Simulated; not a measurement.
**WH+ (septet): wB97M-V, B2PLYP over a scan of the distance W1–H2, def2-TZVPP**

Aim: run WH+ (septet) with these functionals over a scan of the distance W1–H2, and hold them against the top wave-function level at the same points.

The runs use an electronic-structure code, Gaussian basis; def2-TZVPP, all electrons in the functionals, frozen cores in the correlation of double hybrids and RPA.

The runs, in order: wB97M-V, B2PLYP, at 1.629 Å; 1.821 Å; 2.059 Å; 2.209 Å; 2.495 Å; 2.835 Å; 3.300 Å; 3.835 Å; 4.556 Å; 5.679 Å; 6.877 Å.

14 further runs of the same task are left out: 14 that didn't finish. Runs told in other sessions of the task aren't counted.

### 1 The geometry

The geometry derives from a PBE0/def2-TZVP stationary point (not a proven minimum). One bond is set to the value named and the two fragments are kept rigid. No spin-orbit coupling is included. Elements past krypton take def2 core potentials.

2 atoms, charge 1, spin multiplicity 7.

Atoms are counted from 1 here; the program's logs count them from 0.

Bond lengths: W1–H2 2.059 Å.

No dispersion term is added; wB97M-V holds VV10 nonlocal correlation.

The geometry shown and the zero of energy belong to the point 2.059 Å. The yardstick, UCCSD(T), and other wave-function levels (R restricted, U unrestricted, valence and pair active spaces) come from earlier runs.

### 2 wB97M-V, 1.629 Å

in.yaml

```yaml
crystal:
  periodic: [false, false, false]
  atoms:
    - {symbol: W, position_ang: [0.000000, 0.000000, 0.000000]}
    - {symbol: H, position_ang: [0.000000, 0.000000, 1.629000]}
basis:
  gaussian: {orbitals: def2-TZVPP}
total_charge: 1
magnetization: {spin_polarized: true, initial_magnetization: 6}
hamiltonian: {xc: {name: wB97M-V}}
output: {forces: true, orbitals: {seedname: orbitals}}
```

Run with:

```bash
dft run in.yaml --threads 1 --pin off --events-out ev --progress --plain --max-ram 4096MiB --backend cpu
```

Standard output (excerpt; [...] marks lines left out):

```text
Functional definition: wB97M-V
  name "wB97M-V"
  cite "Mardirossian & Head-Gordon, J. Chem. Phys. 144, 214110 (2016) doi:10.1063/1.4952647"
  cite "Becke, J. Chem. Phys. 107, 8554 (1997) doi:10.1063/1.475007"
  cite "Vydrov & Van Voorhis, J. Chem. Phys. 133, 244103 (2010) doi:10.1063/1.3521275"
  # Of w^i u^j: cxij and so on, Table III.
[...]
  gx(w, u) = 1 - cx + cx01*u + cx10*w
  gss(w, u) = css00 + css04*u^4 + css10*w + css20*w^2 + css43*w^4*u^3
  gos(w, u) = cos00 + cos10*w + (cos20 + cos21*u)*w^2 + (cos60 + cos61*u)*w^6
[...]
      + integral(e_c_pw_mod_opposite_spin*gos(b97_w_opposite, b97_u_opposite)) + vv10(b, c)
399 factors; their error is unknown
96 factors; integrals over basis functions are off by at most 4.2e-5 eV
[...]
mean field -1824.36837511 eV, -67.0443011840 hartree, gradient 6.8e-5 eV, S^2 12.001766; 0 other end points of the search recorded, 0 dependent functions left out
[...]
reference -1824.36841453 eV, -67.0443026327 hartree; 10, 4 occupied and 60, 66 virtual orbitals, 399 factors
Total energy: -1824.36841453 eV, -67.0443026327 hartree
Atom 0 at     0.000000     0.000000     0.000000 Å, force    -0.000000    -0.000000    -4.082730 eV/Å
Atom 1 at     0.000000     0.000000     1.629000 Å, force     0.000000     0.000000     4.082730 eV/Å
Dipole moment:    -0.000000    -0.000000     0.091798 e Å
```

It took 4.4 s on 1 thread of AMD EPYC 7R13, shared host; peak memory 0.26 GiB.

From the report: ⟨S²⟩ of the determinant 12.002 (pure septet: 12.00).

### 3 wB97M-V, 1.821 Å

in.yaml: that of step 2 with these lines changed.

```diff
@@ -4,3 +4,3 @@
     - {symbol: W, position_ang: [0.000000, 0.000000, 0.000000]}
-    - {symbol: H, position_ang: [0.000000, 0.000000, 1.629000]}
+    - {symbol: H, position_ang: [0.000000, 0.000000, 1.821000]}
 basis:
```

Same command.

Standard output (excerpt; [...] marks lines left out):

```text
Functional definition: wB97M-V
  name "wB97M-V"
  cite "Mardirossian & Head-Gordon, J. Chem. Phys. 144, 214110 (2016) doi:10.1063/1.4952647"
  cite "Becke, J. Chem. Phys. 107, 8554 (1997) doi:10.1063/1.475007"
  cite "Vydrov & Van Voorhis, J. Chem. Phys. 133, 244103 (2010) doi:10.1063/1.3521275"
  # Of w^i u^j: cxij and so on, Table III.
[...]
  gx(w, u) = 1 - cx + cx01*u + cx10*w
  gss(w, u) = css00 + css04*u^4 + css10*w + css20*w^2 + css43*w^4*u^3
  gos(w, u) = cos00 + cos10*w + (cos20 + cos21*u)*w^2 + (cos60 + cos61*u)*w^6
[...]
      + integral(e_c_pw_mod_opposite_spin*gos(b97_w_opposite, b97_u_opposite)) + vv10(b, c)
399 factors; their error is unknown
96 factors; integrals over basis functions are off by at most 4.3e-5 eV
[...]
mean field -1824.87199348 eV, -67.0628088177 hartree, gradient 2.0e-5 eV, S^2 12.001764; 1 other end points of the search recorded, 0 dependent functions left out
[...]
reference -1824.87203238 eV, -67.0628102471 hartree; 10, 4 occupied and 60, 66 virtual orbitals, 399 factors
Total energy: -1824.87203238 eV, -67.0628102471 hartree
Atom 0 at     0.000000     0.000000     0.000000 Å, force    -0.000000    -0.000000    -1.469086 eV/Å
Atom 1 at     0.000000     0.000000     1.821000 Å, force     0.000000    -0.000000     1.469086 eV/Å
Dipole moment:    -0.000000    -0.000000     0.156718 e Å
```

It took 4.8 s on 1 thread of AMD EPYC 7R13, shared host; peak memory 0.26 GiB.

From the report: ⟨S²⟩ of the determinant 12.002 (pure septet: 12.00).

### 4 wB97M-V, 2.059 Å

in.yaml: that of step 3 with these lines changed.

```diff
@@ -4,3 +4,3 @@
     - {symbol: W, position_ang: [0.000000, 0.000000, 0.000000]}
-    - {symbol: H, position_ang: [0.000000, 0.000000, 1.821000]}
+    - {symbol: H, position_ang: [0.000000, 0.000000, 2.059000]}
 basis:
```

The command is unchanged.

Standard output (excerpt; [...] marks lines left out):

```text
Functional definition: wB97M-V
  name "wB97M-V"
  cite "Mardirossian & Head-Gordon, J. Chem. Phys. 144, 214110 (2016) doi:10.1063/1.4952647"
  cite "Becke, J. Chem. Phys. 107, 8554 (1997) doi:10.1063/1.475007"
  cite "Vydrov & Van Voorhis, J. Chem. Phys. 133, 244103 (2010) doi:10.1063/1.3521275"
  # Of w^i u^j: cxij and so on, Table III.
[...]
  gx(w, u) = 1 - cx + cx01*u + cx10*w
  gss(w, u) = css00 + css04*u^4 + css10*w + css20*w^2 + css43*w^4*u^3
  gos(w, u) = cos00 + cos10*w + (cos20 + cos21*u)*w^2 + (cos60 + cos61*u)*w^6
[...]
      + integral(e_c_pw_mod_opposite_spin*gos(b97_w_opposite, b97_u_opposite)) + vv10(b, c)
399 factors; their error is unknown
96 factors; integrals over basis functions are off by at most 4.3e-5 eV
[...]
mean field -1825.02489737 eV, -67.0684279321 hartree, gradient 2.2e-5 eV, S^2 12.001767; 2 other end points of the search recorded, 0 dependent functions left out
[...]
reference -1825.02493571 eV, -67.0684293411 hartree; 10, 4 occupied and 60, 66 virtual orbitals, 399 factors
Total energy: -1825.02493571 eV, -67.0684293411 hartree
Atom 0 at     0.000000     0.000000     0.000000 Å, force     0.000000     0.000000    -0.047101 eV/Å
Atom 1 at     0.000000     0.000000     2.059000 Å, force     0.000000     0.000000     0.047101 eV/Å
Dipole moment:     0.000000     0.000000     0.220659 e Å
```

Run time: 6.5 s. Hardware: 1 thread of AMD EPYC 7R13, shared host; peak memory 0.26 GiB.

From the report: ⟨S²⟩ of the determinant 12.002 (pure septet: 12.00).

### 5 wB97M-V, 2.209 Å

in.yaml

```yaml
crystal:
  periodic: [false, false, false]
  atoms:
    - {symbol: W, position_ang: [0.000000, 0.000000, 0.000000]}
    - {symbol: H, position_ang: [0.000000, 0.000000, 2.209000]}
basis:
  gaussian: {orbitals: def2-TZVPP}
total_charge: 1
magnetization: {spin_polarized: true, initial_magnetization: 6}
hamiltonian: {xc: {name: wB97M-V}}
output: {orbitals: {seedname: orbitals}}
```

Same command.

Standard output (excerpt; [...] marks lines left out):

```text
Functional definition: wB97M-V
  name "wB97M-V"
  cite "Mardirossian & Head-Gordon, J. Chem. Phys. 144, 214110 (2016) doi:10.1063/1.4952647"
  cite "Becke, J. Chem. Phys. 107, 8554 (1997) doi:10.1063/1.475007"
  cite "Vydrov & Van Voorhis, J. Chem. Phys. 133, 244103 (2010) doi:10.1063/1.3521275"
  # Of w^i u^j: cxij and so on, Table III.
[...]
  gx(w, u) = 1 - cx + cx01*u + cx10*w
  gss(w, u) = css00 + css04*u^4 + css10*w + css20*w^2 + css43*w^4*u^3
  gos(w, u) = cos00 + cos10*w + (cos20 + cos21*u)*w^2 + (cos60 + cos61*u)*w^6
[...]
      + integral(e_c_pw_mod_opposite_spin*gos(b97_w_opposite, b97_u_opposite)) + vv10(b, c)
399 factors; their error is unknown
98 factors; integrals over basis functions are off by at most 4.3e-5 eV
[...]
mean field -1825.00150437 eV, -67.0675682552 hartree, gradient 4.2e-5 eV, S^2 12.001770; 2 other end points of the search recorded, 0 dependent functions left out
reference -1825.00154246 eV, -67.0675696550 hartree; 10, 4 occupied and 60, 66 virtual orbitals, 399 factors
Total energy: -1825.00154246 eV, -67.0675696550 hartree
```

Wall time 10 s (1 thread of AMD EPYC 7R13, shared host); peak memory 0.28 GiB.

From the report: ⟨S²⟩ of the determinant 12.002 (pure septet: 12.00).

From 2.059 Å: +2.3 kJ/mol.

### 6 wB97M-V, 2.495 Å

in.yaml: that of step 5 with these lines changed.

```diff
@@ -4,3 +4,3 @@
     - {symbol: W, position_ang: [0.000000, 0.000000, 0.000000]}
-    - {symbol: H, position_ang: [0.000000, 0.000000, 2.209000]}
+    - {symbol: H, position_ang: [0.000000, 0.000000, 2.495000]}
 basis:
```

The command is unchanged.

Standard output (excerpt; [...] marks lines left out):

```text
Functional definition: wB97M-V
  name "wB97M-V"
  cite "Mardirossian & Head-Gordon, J. Chem. Phys. 144, 214110 (2016) doi:10.1063/1.4952647"
  cite "Becke, J. Chem. Phys. 107, 8554 (1997) doi:10.1063/1.475007"
  cite "Vydrov & Van Voorhis, J. Chem. Phys. 133, 244103 (2010) doi:10.1063/1.3521275"
  # Of w^i u^j: cxij and so on, Table III.
[...]
  gx(w, u) = 1 - cx + cx01*u + cx10*w
  gss(w, u) = css00 + css04*u^4 + css10*w + css20*w^2 + css43*w^4*u^3
  gos(w, u) = cos00 + cos10*w + (cos20 + cos21*u)*w^2 + (cos60 + cos61*u)*w^6
[...]
      + integral(e_c_pw_mod_opposite_spin*gos(b97_w_opposite, b97_u_opposite)) + vv10(b, c)
399 factors; their error is unknown
98 factors; integrals over basis functions are off by at most 4.3e-5 eV
[...]
mean field -1824.87781538 eV, -67.0630227687 hartree, gradient 5.1e-6 eV, S^2 12.001780; 2 other end points of the search recorded, 0 dependent functions left out
reference -1824.87785337 eV, -67.0630241648 hartree; 10, 4 occupied and 60, 66 virtual orbitals, 399 factors
Total energy: -1824.87785337 eV, -67.0630241648 hartree
```

Run time: 12 s. Hardware: 1 thread of AMD EPYC 7R13, shared host; peak memory 0.28 GiB.

From the report: ⟨S²⟩ of the determinant 12.002 (pure septet: 12.00).

From 2.059 Å: +14.2 kJ/mol.

### 7 wB97M-V, 2.835 Å

in.yaml: that of step 6 with these lines changed.

```diff
@@ -4,3 +4,3 @@
     - {symbol: W, position_ang: [0.000000, 0.000000, 0.000000]}
-    - {symbol: H, position_ang: [0.000000, 0.000000, 2.495000]}
+    - {symbol: H, position_ang: [0.000000, 0.000000, 2.835000]}
 basis:
```

The command is unchanged.

Standard output (excerpt; [...] marks lines left out):

```text
Functional definition: wB97M-V
  name "wB97M-V"
  cite "Mardirossian & Head-Gordon, J. Chem. Phys. 144, 214110 (2016) doi:10.1063/1.4952647"
  cite "Becke, J. Chem. Phys. 107, 8554 (1997) doi:10.1063/1.475007"
  cite "Vydrov & Van Voorhis, J. Chem. Phys. 133, 244103 (2010) doi:10.1063/1.3521275"
  # Of w^i u^j: cxij and so on, Table III.
[...]
  gx(w, u) = 1 - cx + cx01*u + cx10*w
  gss(w, u) = css00 + css04*u^4 + css10*w + css20*w^2 + css43*w^4*u^3
  gos(w, u) = cos00 + cos10*w + (cos20 + cos21*u)*w^2 + (cos60 + cos61*u)*w^6
[...]
      + integral(e_c_pw_mod_opposite_spin*gos(b97_w_opposite, b97_u_opposite)) + vv10(b, c)
399 factors; their error is unknown
98 factors; integrals over basis functions are off by at most 4.3e-5 eV
[...]
mean field -1824.73203483 eV, -67.0576654323 hartree, gradient 5.8e-6 eV, S^2 12.001798; 2 other end points of the search recorded, 0 dependent functions left out
reference -1824.73207344 eV, -67.0576668511 hartree; 10, 4 occupied and 60, 66 virtual orbitals, 399 factors
Total energy: -1824.73207344 eV, -67.0576668511 hartree
```

It took 13 s on 1 thread of AMD EPYC 7R13, shared host; peak memory 0.27 GiB.

From the report: ⟨S²⟩ of the determinant 12.002 (pure septet: 12.00).

From 2.059 Å: +28.3 kJ/mol.

### 8 wB97M-V, 3.300 Å

in.yaml: that of step 7 with these lines changed.

```diff
@@ -4,3 +4,3 @@
     - {symbol: W, position_ang: [0.000000, 0.000000, 0.000000]}
-    - {symbol: H, position_ang: [0.000000, 0.000000, 2.835000]}
+    - {symbol: H, position_ang: [0.000000, 0.000000, 3.300000]}
 basis:
```

Launched as before.

Standard output (excerpt; [...] marks lines left out):

```text
Functional definition: wB97M-V
  name "wB97M-V"
  cite "Mardirossian & Head-Gordon, J. Chem. Phys. 144, 214110 (2016) doi:10.1063/1.4952647"
  cite "Becke, J. Chem. Phys. 107, 8554 (1997) doi:10.1063/1.475007"
  cite "Vydrov & Van Voorhis, J. Chem. Phys. 133, 244103 (2010) doi:10.1063/1.3521275"
  # Of w^i u^j: cxij and so on, Table III.
[...]
  gx(w, u) = 1 - cx + cx01*u + cx10*w
  gss(w, u) = css00 + css04*u^4 + css10*w + css20*w^2 + css43*w^4*u^3
  gos(w, u) = cos00 + cos10*w + (cos20 + cos21*u)*w^2 + (cos60 + cos61*u)*w^6
[...]
      + integral(e_c_pw_mod_opposite_spin*gos(b97_w_opposite, b97_u_opposite)) + vv10(b, c)
399 factors; their error is unknown
98 factors; integrals over basis functions are off by at most 4.3e-5 eV
[...]
mean field -1824.61248429 eV, -67.0532720310 hartree, gradient 8.0e-6 eV, S^2 12.001805; 4 other end points of the search recorded, 0 dependent functions left out
reference -1824.61252441 eV, -67.0532735052 hartree; 10, 4 occupied and 60, 66 virtual orbitals, 399 factors
Total energy: -1824.61252441 eV, -67.0532735052 hartree
```

Run time: 16 s. Hardware: 1 thread of AMD EPYC 7R13, shared host; peak memory 0.27 GiB.

From the report: ⟨S²⟩ of the determinant 12.002 (pure septet: 12.00).

From 2.059 Å: +39.8 kJ/mol.

### 9 wB97M-V, 3.835 Å

in.yaml: that of step 8 with these lines changed.

```diff
@@ -4,3 +4,3 @@
     - {symbol: W, position_ang: [0.000000, 0.000000, 0.000000]}
-    - {symbol: H, position_ang: [0.000000, 0.000000, 3.300000]}
+    - {symbol: H, position_ang: [0.000000, 0.000000, 3.835000]}
 basis:
```

Same command.

Standard output (excerpt; [...] marks lines left out):

```text
Functional definition: wB97M-V
  name "wB97M-V"
  cite "Mardirossian & Head-Gordon, J. Chem. Phys. 144, 214110 (2016) doi:10.1063/1.4952647"
  cite "Becke, J. Chem. Phys. 107, 8554 (1997) doi:10.1063/1.475007"
  cite "Vydrov & Van Voorhis, J. Chem. Phys. 133, 244103 (2010) doi:10.1063/1.3521275"
  # Of w^i u^j: cxij and so on, Table III.
[...]
  gx(w, u) = 1 - cx + cx01*u + cx10*w
  gss(w, u) = css00 + css04*u^4 + css10*w + css20*w^2 + css43*w^4*u^3
  gos(w, u) = cos00 + cos10*w + (cos20 + cos21*u)*w^2 + (cos60 + cos61*u)*w^6
[...]
      + integral(e_c_pw_mod_opposite_spin*gos(b97_w_opposite, b97_u_opposite)) + vv10(b, c)
399 factors; their error is unknown
98 factors; integrals over basis functions are off by at most 4.3e-5 eV
[...]
mean field -1824.55785219 eV, -67.0512643381 hartree, gradient 1.7e-6 eV, S^2 12.001776; 5 other end points of the search recorded, 0 dependent functions left out
reference -1824.55789402 eV, -67.0512658754 hartree; 10, 4 occupied and 60, 66 virtual orbitals, 399 factors
Total energy: -1824.55789402 eV, -67.0512658754 hartree
```

Run time: 26 s. Hardware: 1 thread of AMD EPYC 7R13, shared host; peak memory 0.27 GiB.

From the report: ⟨S²⟩ of the determinant 12.002 (pure septet: 12.00).

From 2.059 Å: +45.1 kJ/mol.

### 10 wB97M-V, 4.556 Å

in.yaml: that of step 9 with these lines changed.

```diff
@@ -4,3 +4,3 @@
     - {symbol: W, position_ang: [0.000000, 0.000000, 0.000000]}
-    - {symbol: H, position_ang: [0.000000, 0.000000, 3.835000]}
+    - {symbol: H, position_ang: [0.000000, 0.000000, 4.556000]}
 basis:
```

The command is unchanged.

Standard output (excerpt; [...] marks lines left out):

```text
Functional definition: wB97M-V
  name "wB97M-V"
  cite "Mardirossian & Head-Gordon, J. Chem. Phys. 144, 214110 (2016) doi:10.1063/1.4952647"
  cite "Becke, J. Chem. Phys. 107, 8554 (1997) doi:10.1063/1.475007"
  cite "Vydrov & Van Voorhis, J. Chem. Phys. 133, 244103 (2010) doi:10.1063/1.3521275"
  # Of w^i u^j: cxij and so on, Table III.
[...]
  gx(w, u) = 1 - cx + cx01*u + cx10*w
  gss(w, u) = css00 + css04*u^4 + css10*w + css20*w^2 + css43*w^4*u^3
  gos(w, u) = cos00 + cos10*w + (cos20 + cos21*u)*w^2 + (cos60 + cos61*u)*w^6
[...]
      + integral(e_c_pw_mod_opposite_spin*gos(b97_w_opposite, b97_u_opposite)) + vv10(b, c)
399 factors; their error is unknown
98 factors; integrals over basis functions are off by at most 4.3e-5 eV
[...]
mean field -1824.53279602 eV, -67.0503435411 hartree, gradient 1.9e-6 eV, S^2 12.001735; 6 other end points of the search recorded, 0 dependent functions left out
reference -1824.53284028 eV, -67.0503451677 hartree; 10, 4 occupied and 60, 66 virtual orbitals, 399 factors
Total energy: -1824.53284028 eV, -67.0503451677 hartree
```

It took 33 s on 1 thread of AMD EPYC 7R13, shared host; peak memory 0.27 GiB.

From the report: ⟨S²⟩ of the determinant 12.002 (pure septet: 12.00).

From 2.059 Å: +47.5 kJ/mol.

### 11 wB97M-V, 5.679 Å

in.yaml: that of step 10 with these lines changed.

```diff
@@ -4,3 +4,3 @@
     - {symbol: W, position_ang: [0.000000, 0.000000, 0.000000]}
-    - {symbol: H, position_ang: [0.000000, 0.000000, 4.556000]}
+    - {symbol: H, position_ang: [0.000000, 0.000000, 5.679000]}
 basis:
```

Launched as before.

Standard output (excerpt; [...] marks lines left out):

```text
Functional definition: wB97M-V
  name "wB97M-V"
  cite "Mardirossian & Head-Gordon, J. Chem. Phys. 144, 214110 (2016) doi:10.1063/1.4952647"
  cite "Becke, J. Chem. Phys. 107, 8554 (1997) doi:10.1063/1.475007"
  cite "Vydrov & Van Voorhis, J. Chem. Phys. 133, 244103 (2010) doi:10.1063/1.3521275"
  # Of w^i u^j: cxij and so on, Table III.
[...]
  gx(w, u) = 1 - cx + cx01*u + cx10*w
  gss(w, u) = css00 + css04*u^4 + css10*w + css20*w^2 + css43*w^4*u^3
  gos(w, u) = cos00 + cos10*w + (cos20 + cos21*u)*w^2 + (cos60 + cos61*u)*w^6
[...]
      + integral(e_c_pw_mod_opposite_spin*gos(b97_w_opposite, b97_u_opposite)) + vv10(b, c)
399 factors; their error is unknown
98 factors; integrals over basis functions are off by at most 4.3e-5 eV
[...]
mean field -1824.51906680 eV, -67.0498390015 hartree, gradient 5.9e-6 eV, S^2 12.001647; 8 other end points of the search recorded, 0 dependent functions left out
reference -1824.51911471 eV, -67.0498407620 hartree; 10, 4 occupied and 60, 66 virtual orbitals, 399 factors
Total energy: -1824.51911471 eV, -67.0498407620 hartree
```

It took 46 s on 1 thread of AMD EPYC 7R13, shared host; peak memory 0.28 GiB.

From the report: ⟨S²⟩ of the determinant 12.002 (pure septet: 12.00).

From 2.059 Å: +48.8 kJ/mol.

### 12 wB97M-V, 6.877 Å

in.yaml

```yaml
crystal:
  periodic: [false, false, false]
  atoms:
    - {symbol: W, position_ang: [0.000000, 0.000000, 0.000000]}
    - {symbol: H, position_ang: [0.000000, 0.000000, 6.877000]}
basis:
  gaussian: {orbitals: def2-TZVPP}
total_charge: 1
magnetization: {spin_polarized: true, initial_magnetization: 6}
hamiltonian: {xc: {name: wB97M-V}}
output: {forces: true, orbitals: {seedname: orbitals}}
```

Launched as before.

Standard output (excerpt; [...] marks lines left out):

```text
Functional definition: wB97M-V
  name "wB97M-V"
  cite "Mardirossian & Head-Gordon, J. Chem. Phys. 144, 214110 (2016) doi:10.1063/1.4952647"
  cite "Becke, J. Chem. Phys. 107, 8554 (1997) doi:10.1063/1.475007"
  cite "Vydrov & Van Voorhis, J. Chem. Phys. 133, 244103 (2010) doi:10.1063/1.3521275"
  # Of w^i u^j: cxij and so on, Table III.
[...]
  gx(w, u) = 1 - cx + cx01*u + cx10*w
  gss(w, u) = css00 + css04*u^4 + css10*w + css20*w^2 + css43*w^4*u^3
  gos(w, u) = cos00 + cos10*w + (cos20 + cos21*u)*w^2 + (cos60 + cos61*u)*w^6
[...]
      + integral(e_c_pw_mod_opposite_spin*gos(b97_w_opposite, b97_u_opposite)) + vv10(b, c)
399 factors; their error is unknown
98 factors; integrals over basis functions are off by at most 4.3e-5 eV
[...]
mean field -1824.51582478 eV, -67.0497198593 hartree, gradient 3.2e-10 eV, S^2 12.001648; 9 other end points of the search recorded, 0 dependent functions left out
[...]
reference -1824.51587675 eV, -67.0497217691 hartree; 10, 4 occupied and 60, 66 virtual orbitals, 399 factors
Total energy: -1824.51587675 eV, -67.0497217691 hartree
Atom 0 at     0.000000     0.000000     0.000000 Å, force     0.000000     0.000000     0.001045 eV/Å
Atom 1 at     0.000000     0.000000     6.877000 Å, force     0.000000    -0.000000    -0.001045 eV/Å
Dipole moment:     0.000000     0.000000    -0.086046 e Å
```

It took 2.3 min on 1 thread of AMD EPYC 7R13, shared host; peak memory 0.28 GiB.

From the report: ⟨S²⟩ of the determinant 12.002 (pure septet: 12.00).

From 2.059 Å: +49.1 kJ/mol.

### 13 B2PLYP, 1.629 Å

in.yaml

```yaml
crystal:
  periodic: [false, false, false]
  atoms:
    - {symbol: W, position_ang: [0.000000, 0.000000, 0.000000]}
    - {symbol: H, position_ang: [0.000000, 0.000000, 1.629000]}
basis:
  gaussian: {orbitals: def2-TZVPP}
total_charge: 1
magnetization: {spin_polarized: true, initial_magnetization: 6}
hamiltonian: {xc: {name: B2PLYP}}
correlation: {electrons: outside_noble_gas}
```

Launched as before.

Standard output (excerpt; [...] marks lines left out):

```text
Functional definition: B2PLYP
  name "B2PLYP"
  cite "Grimme, J. Chem. Phys. 124, 034108 (2006) doi:10.1063/1.2148954"
  cite "Becke, Phys. Rev. A 38, 3098 (1988) doi:10.1103/PhysRevA.38.3098"
  cite "Lee, Yang & Parr, Phys. Rev. B 37, 785 (1988) doi:10.1103/PhysRevB.37.785"
[...]
443 factors; integrals over basis functions are off by at most 1.2e-3 eV
[...]
mean field -1820.92220359 eV, -66.9176567165 hartree, gradient 1.6e-6 eV, S^2 12.001497; 0 other end points of the search recorded, 0 dependent functions left out
4 core orbitals not correlated: weight in the atoms' cores, before any rotation towards them, 0.998 or more for the frozen orbitals, at most 0.002 for the correlated occupied ones
reference -1820.92232712 eV, -66.9176612560 hartree; 6, 0 occupied and 60, 66 virtual orbitals, 443 factors
second order -2.04559048 eV of doubles, -0.00000000 eV of singles
Total energy: -1821.47463655 eV, -66.9379582532 hartree
```

Wall time 1.5 s (1 thread of AMD EPYC 7R13, shared host).

From the report: ⟨S²⟩ of the determinant 12.001 (pure septet: 12.00).

(Part 1 of 2 ends here.)
